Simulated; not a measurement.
# AlCu3: energy landscapes, part 2 of 2

This session takes AlCu3 and sets out to compute the harmonic modes and freeze in mode 4 at growing amplitude.

DFT PBEsol, scalar-relativistic, plane waves, PAW. The steps go on from the part before.

### Step 8. x = 0.050 Å

The input, input.yaml:

```yaml
crystal:
  lattice:
    - [3.6318704092, 0.0, 0.0]
    - [0.0, 3.6318704092, 0.0]
    - [0.0, 0.0, 3.6318704092]
  atoms:
    - { symbol: Al, position: [0.0, 0.0, 0.0] }
    - { symbol: Cu, position: [0.5097347469, 0.5097347469, 0.0] }
    - { symbol: Cu, position: [0.4902652531, 0.0, 0.5] }
    - { symbol: Cu, position: [0.0, 0.4902652531, 0.5] }
basis:
  ecutwfc: 420
kpoints:
  mp_grid: { grid: [14, 14, 14] }
hamiltonian:
  xc: pbesol
scf:
  occupations: { method: gaussian, width: 0.15 }
output:
  forces: true
  stress: true
  eigenvalues: true
```

Command:

```console
> dft run input.yaml --threads 2 --pin off --max-ram 5120MiB --backend cpu --events-out ev --progress --plain --runs-dir out
```

Output, cut to the lines that bear on the results:

```text
[...]
SCF converged after 7 iterations
Free energy (F): -20291.621388 eV
[...]
E sigma→0 (E₀):  -20291.614399 eV
Entropy (-TS):   -0.013979 eV (-3.495 meV/atom)
Fermi energy:    15.414598 eV
[...]
--- Forces (eV/Å), atoms counted from 1 ---
  atom   1  Al     0.00093341     0.00093341     0.00000000
  atom   2  Cu    -0.22474424    -0.22474424     0.00000000
  atom   3  Cu     0.22557527    -0.00175254     0.00000000
  atom   4  Cu    -0.00175254     0.22557527     0.00000000
[...]
--- Stress (GPa, compression-positive) ---
        0.245580      -0.042813       0.000000
       -0.042813       0.245580       0.000000
        0.000000       0.000000       0.221034
  P = ⅓ Tr σ = 0.2374 GPa (2.374 kbar)
--- Band table (eV; the first three rows and the last of 456) ---
[...]
```

Run time: 18 s. Hardware: 2 threads of Intel Xeon 6975P-C (Granite Rapids), shared host; peak memory 0.82 GiB.

### Step 9. Point x = 0.175 Å

input.yaml, as its differences from that of step 8:

```diff
@@ -7,5 +7,5 @@
     - { symbol: Al, position: [0.0, 0.0, 0.0] }
-    - { symbol: Cu, position: [0.5097347469, 0.5097347469, 0.0] }
-    - { symbol: Cu, position: [0.4902652531, 0.0, 0.5] }
-    - { symbol: Cu, position: [0.0, 0.4902652531, 0.5] }
+    - { symbol: Cu, position: [0.534071614, 0.534071614, 0.0] }
+    - { symbol: Cu, position: [0.465928386, 0.0, 0.5] }
+    - { symbol: Cu, position: [0.0, 0.465928386, 0.5] }
 basis:
```

Command:

```console
> dft run input.yaml --threads 2 --pin off --max-ram 5120MiB --backend cpu --events-out ev --progress --plain --runs-dir out
```

Output, cut to the lines that bear on the results:

```text
[...]
SCF converged after 8 iterations
Free energy (F): -20291.438321 eV
[...]
E sigma→0 (E₀):  -20291.431748 eV
Entropy (-TS):   -0.013145 eV (-3.286 meV/atom)
Fermi energy:    15.407357 eV
[...]
--- Forces (eV/Å), atoms counted from 1 ---
  atom   1  Al     0.04074540     0.04074540     0.00000000
  atom   2  Cu    -0.80557086    -0.80557086     0.00000000
  atom   3  Cu     0.84058284    -0.07575767     0.00000000
  atom   4  Cu    -0.07575767     0.84058284     0.00000000
[...]
--- Stress (GPa, compression-positive) ---
        2.588611      -0.492598       0.000000
       -0.492598       2.588611       0.000000
        0.000000       0.000000       2.239897
  P = ⅓ Tr σ = 2.4724 GPa (24.724 kbar)
--- Band table (eV; the first three rows and the last of 456) ---
[...]
```

Run time: 24 s. Hardware: 2 threads of Intel Xeon 6975P-C (Granite Rapids), shared host; peak memory 0.79 GiB.

### Step 10. At x = 0.125 Å

input.yaml, as its differences from that of step 9:

```diff
@@ -7,5 +7,5 @@
     - { symbol: Al, position: [0.0, 0.0, 0.0] }
-    - { symbol: Cu, position: [0.534071614, 0.534071614, 0.0] }
-    - { symbol: Cu, position: [0.465928386, 0.0, 0.5] }
-    - { symbol: Cu, position: [0.0, 0.465928386, 0.5] }
+    - { symbol: Cu, position: [0.5243368671, 0.5243368671, 0.0] }
+    - { symbol: Cu, position: [0.4756631329, 0.0, 0.5] }
+    - { symbol: Cu, position: [0.0, 0.4756631329, 0.5] }
 basis:
```

Command:

```console
> dft run input.yaml --threads 2 --pin off --max-ram 5120MiB --backend cpu --events-out ev --progress --plain --runs-dir out
```

Output, cut to the lines that bear on the results:

```text
Warning: RAYON_NUM_THREADS=2 ignored (pool sized by the plan → 2); use --threads N
[...]
Pseudopotentials: kind: paw
Pseudopotential: Al, paw, valence charge 3, recommended cutoff 420 eV (normal), Al.paw
Pseudopotential: Cu, paw, valence charge 19, recommended cutoff 420 eV (normal), Cu.paw
Functional definition: PBEsol
[...]
Crystal: 4 atoms, lattice volume = 47.906 Å³
Basis set: ecut = 420 eV, 925 PW (Γ), exchange–correlation on 50×50×50 points (8 copies of the dense FFT grid, shifted against one another)
Bands: 36, of which v1, the nominal top of the filled ones, is band 30 counted from 1 (29 counted from 0)
Symmetry: 4 space group operations
Space group: Amm2 (ITA 38), of the structure as read, at distance tolerance 3.6e-5 Å
k-points: 456 of 2744 (time reversal used)
[...]
SCF iter   1: F=—  HF=-20291.547689 eV  |F-HF|=—  |Δ(HF+E_count)|=         —  Δρ=1.35e-2  dr2=4.31e-2  ethr=1.77e-3  ⟨swp⟩=5.2  Hψ=57627  notcnv=0  defer=34
[...]
SCF iter   8: F=-20291.536946 eV  HF=-20291.536946 eV  |F-HF|=1.23e-9  |Δ(HF+E_count)|=   9.71e-8  Δρ=3.76e-6  dr2=3.90e-9  ethr=1.67e-10  ⟨swp⟩=3.0  Hψ=59705  notcnv=0
[...]
SCF converged after 8 iterations
Free energy (F): -20291.536946 eV
[...]
E sigma→0 (E₀):  -20291.530153 eV
Entropy (-TS):   -0.013587 eV (-3.397 meV/atom)
Fermi energy:    15.411080 eV
[...]
--- Forces (eV/Å), atoms counted from 1 ---
  atom   1  Al     0.01472140     0.01472140     0.00000000
  atom   2  Cu    -0.56806129    -0.56806129     0.00000000
  atom   3  Cu     0.58084420    -0.02750371     0.00000000
  atom   4  Cu    -0.02750371     0.58084420     0.00000000
[...]
--- Stress (GPa, compression-positive) ---
        1.332823      -0.259503       0.000000
       -0.259503       1.332823       0.000000
        0.000000       0.000000       1.167977
  P = ⅓ Tr σ = 1.2779 GPa (12.779 kbar)
--- Band table (eV; the first three rows and the last of 456) ---
[...]
```

Run time: 21 s. Hardware: 2 threads of Intel Xeon 6975P-C (Granite Rapids), shared host; peak memory 0.82 GiB.

### Step 11. At x = 0.075 Å

input.yaml, as its differences from that of step 10:

```diff
@@ -7,5 +7,5 @@
     - { symbol: Al, position: [0.0, 0.0, 0.0] }
-    - { symbol: Cu, position: [0.5243368671, 0.5243368671, 0.0] }
-    - { symbol: Cu, position: [0.4756631329, 0.0, 0.5] }
-    - { symbol: Cu, position: [0.0, 0.4756631329, 0.5] }
+    - { symbol: Cu, position: [0.5146021203, 0.5146021203, 0.0] }
+    - { symbol: Cu, position: [0.4853978797, 0.0, 0.5] }
+    - { symbol: Cu, position: [0.0, 0.4853978797, 0.5] }
 basis:
```

Command:

```console
> dft run input.yaml --threads 2 --pin off --max-ram 5120MiB --backend cpu --events-out ev --progress --plain --runs-dir out
```

Output, cut to the lines that bear on the results:

```text
[...]
SCF converged after 8 iterations
Free energy (F): -20291.601439 eV
[...]
E sigma→0 (E₀):  -20291.594494 eV
Entropy (-TS):   -0.013889 eV (-3.472 meV/atom)
Fermi energy:    15.413762 eV
[...]
--- Forces (eV/Å), atoms counted from 1 ---
  atom   1  Al     0.00315982     0.00315982     0.00000000
  atom   2  Cu    -0.33799494    -0.33799494     0.00000000
  atom   3  Cu     0.34076165    -0.00592730     0.00000000
  atom   4  Cu    -0.00592730     0.34076165     0.00000000
[...]
--- Stress (GPa, compression-positive) ---
        0.503485      -0.095588       0.000000
       -0.095588       0.503485       0.000000
        0.000000       0.000000       0.446891
  P = ⅓ Tr σ = 0.4846 GPa (4.846 kbar)
--- Band table (eV; the first three rows and the last of 456) ---
[...]
```

It took 20 s on 2 threads of Intel Xeon 6975P-C (Granite Rapids), shared host; peak memory 0.81 GiB.

### Step 12. Point x = 0.025 Å

input.yaml, as its differences from that of step 11:

```diff
@@ -7,5 +7,5 @@
     - { symbol: Al, position: [0.0, 0.0, 0.0] }
-    - { symbol: Cu, position: [0.5146021203, 0.5146021203, 0.0] }
-    - { symbol: Cu, position: [0.4853978797, 0.0, 0.5] }
-    - { symbol: Cu, position: [0.0, 0.4853978797, 0.5] }
+    - { symbol: Cu, position: [0.5048673734, 0.5048673734, 0.0] }
+    - { symbol: Cu, position: [0.4951326266, 0.0, 0.5] }
+    - { symbol: Cu, position: [0.0, 0.4951326266, 0.5] }
 basis:
```

Command:

```console
> dft run input.yaml --threads 2 --pin off --max-ram 5120MiB --backend cpu --events-out ev --progress --plain --runs-dir out
```

Output, cut to the lines that bear on the results:

```text
Warning: RAYON_NUM_THREADS=2 ignored (pool sized by the plan → 2); use --threads N
[...]
Pseudopotentials: kind: paw
Pseudopotential: Al, paw, valence charge 3, recommended cutoff 420 eV (normal), Al.paw
Pseudopotential: Cu, paw, valence charge 19, recommended cutoff 420 eV (normal), Cu.paw
Functional definition: PBEsol
[...]
Crystal: 4 atoms, lattice volume = 47.906 Å³
Basis set: ecut = 420 eV, 925 PW (Γ), exchange–correlation on 50×50×50 points (8 copies of the dense FFT grid, shifted against one another)
Bands: 36, of which v1, the nominal top of the filled ones, is band 30 counted from 1 (29 counted from 0)
Symmetry: 4 space group operations
Space group: Amm2 (ITA 38), of the structure as read, at distance tolerance 3.6e-5 Å
k-points: 456 of 2744 (time reversal used)
[...]
SCF iter   1: F=—  HF=-20291.644162 eV  |F-HF|=—  |Δ(HF+E_count)|=         —  Δρ=1.36e-2  dr2=4.38e-2  ethr=1.77e-3  ⟨swp⟩=5.2  Hψ=57339  notcnv=0  defer=47
[...]
SCF iter   7: F=-20291.633312 eV  HF=-20291.633312 eV  |F-HF|=7.90e-8  |Δ(HF+E_count)|=   2.63e-7  Δρ=1.30e-5  dr2=5.23e-8  ethr=1.67e-10  ⟨swp⟩=7.3  Hψ=75207  notcnv=0
[...]
SCF converged after 7 iterations
Free energy (F): -20291.633312 eV
[...]
E sigma→0 (E₀):  -20291.626297 eV
Entropy (-TS):   -0.014031 eV (-3.508 meV/atom)
Fermi energy:    15.415107 eV
[...]
--- Forces (eV/Å), atoms counted from 1 ---
  atom   1  Al     0.00011634     0.00011634     0.00000000
  atom   2  Cu    -0.11220137    -0.11220137     0.00000000
  atom   3  Cu     0.11230776    -0.00021841     0.00000000
  atom   4  Cu    -0.00021841     0.11230776     0.00000000
[...]
--- Stress (GPa, compression-positive) ---
        0.091051      -0.010756       0.000000
       -0.010756       0.091051       0.000000
        0.000000       0.000000       0.085064
  P = ⅓ Tr σ = 0.0891 GPa (0.891 kbar)
--- Band table (eV; the first three rows and the last of 456) ---
[...]
```

Wall time 18 s (2 threads of Intel Xeon 6975P-C (Granite Rapids), shared host); peak memory 0.81 GiB.

### Step 13. Results of the scan

Collected from the runs (energy zero: the undisturbed cell):

| x (Å) | ΔE (meV/cell) | force along the mode (eV/Å) | pressure (GPa) |
| --- | --- | --- | --- |
| -0.200 | 261.8 | 2.700 | 3.2 |
| -0.100 | 63.9 | 1.289 | 0.8 |
| 0.000 | 0.0 | 0.000 | 0.0 |
| 0.025 | 4.0 | -0.317 | 0.1 |
| 0.050 | 15.9 | -0.637 | 0.2 |
| 0.075 | 35.8 | -0.960 | 0.5 |
| 0.125 | 100.3 | -1.625 | 1.3 |
| 0.150 | 145.3 | -1.971 | 1.8 |
| 0.175 | 199.0 | -2.328 | 2.5 |

Not run, since symmetry makes them alike: 0.200 repeats -0.200, -0.150 repeats 0.150, 0.100 repeats -0.100, -0.050 repeats 0.050. Energy, pressure and gap are the same there.

### Step 14. What came out

What follows sums up all 2 parts.

| quantity | value |
| --- | --- |
| modes | 12 from 0 to 303 cm⁻¹ |
| harmonic wavenumber of the mode (frozen normal mode) | 165 cm⁻¹ |
| the same from the force at an amplitude of 0.025 Å (frozen normal mode) | 165 cm⁻¹ |

What this shows: Normal modes: the cell is stable against its own zone-centre modes, which says nothing of other wave vectors. Frozen normal mode: the force at the smallest amplitude gives 165 cm⁻¹ against 165 cm⁻¹ from the phonon run, so the curve is close to a parabola there. No sampled point lies below the undisturbed cell.
